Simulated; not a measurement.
A first try at a single point of NbPd3, space group I4/mmm, using the program, Python API.

Script `run_scf.py`:
```python
"""SCF run for NbPd3."""

import dft


def main() -> None:
    structure = (
        dft.Lattice.from_parameters(3.87, 3.87, 7.96, alpha=90, beta=90, gamma=90)
        .space_group(139)
        .atom("Nb", (0.0, 0.0, 0.0))
        .atom("Pd", (0.0, 0.5, 0.25))
        .atom("Pd", (0.5, 0.5, 0.0))
        .primitive()
    )

    # the calculation
    model = structure.calculation()
    model = model.functional("pbesol")
    model = model.pseudopotentials("paw")
    model = model.basis(41 * dft.Ry)
    model = model.kpoints(8, 8, 8)
    model = model.occupations("fermi_dirac")
    model = model.scf(extra_bands=-2)
    model = model.forces()
    model = model.band_table()
    outcome = model.run(threads=1, backend="cpu")
    r = outcome.report

    for key in ("converged", "n_iterations", "n_electrons", "n_kpoints", "n_pw", "n_symmetry_ops", "free_energy_ev", "fermi_energy_ev"):
        print(f"{key:18s} {r[key]}")

    # forces, one row an atom
    print("forces (eV/A)")
    for site, force in zip(outcome.lattice.sites, r["forces_ev_ang"]):
        print(f"  {site.symbol:2s} {force[0]:9.4f} {force[1]:9.4f} {force[2]:9.4f}")

    edges = r.get("band_edges_ev")
    if edges:
        print(f"band edges on the mesh: {edges[0]:.3f} and {edges[1]:.3f} eV, gap {edges[1] - edges[0]:.3f} eV")
    else:
        print("no band edges reported; Fermi level", round(r["fermi_energy_ev"], 3), "eV")


if __name__ == "__main__":
    main()
```

```console
$ python run_scf.py
Traceback (most recent call last):
  File "run_scf.py", line 45, in <module>
    main()
    ~~~~^^
  File "run_scf.py", line 26, in main
    outcome = model.run(threads=1, backend="cpu")
  ...
dft.RefusalError: YAML parse error: error: line 25 column 18: invalid u64
  --> <input>:25:18
   |
23 |     kind: paw
24 | scf:
25 |   n_extra_bands: -2
   |                  ^ invalid u64
26 |   occupations:
27 |     method: fermi_dirac
   |
```
(Library frames cut from the traceback.)

Why does it end like this?

The fault: a negative count of extra bands. Mended:

```diff
--- before
+++ after
@@ -22,3 +22,2 @@
     model = model.occupations("fermi_dirac")
-    model = model.scf(extra_bands=-2)
     model = model.forces()
```

After the fix:

```console
$ python run_scf.py
converged          True
n_iterations       6
n_electrons        67.0
n_kpoints          59
n_pw               1791
n_symmetry_ops     16
free_energy_ev     -25217.31098607702
fermi_energy_ev    20.847387438007583
forces (eV/A)
  Nb    0.0000    0.0000    0.0000
  Pd   -0.0000    0.0000   -0.0000
  Pd    0.0000   -0.0000    0.0000
  Pd    0.0000    0.0000    0.0000
no band edges reported; Fermi level 20.847 eV
```

What to keep in mind:
- Total energies depend on the potentials; only differences at equal settings carry meaning. 
- The mesh is modest for a metal, so energies can be off by several to tens of meV an atom and pressures by half a GPa or more; differences at equal mesh fare better.
- An absolute Fermi energy rests on an arbitrary zero of the periodic potential and has no direct meaning.
- The starting cell is as deposited in a crystallographic database; the results hold for this polymorph, which needn't be the stable one.
- Levels are Kohn-Sham eigenvalues on this mesh, without spin-orbit coupling.
- Cost: of the order of 8 core-seconds.

(Lines on the test bed's own set-up are left out of the output.)
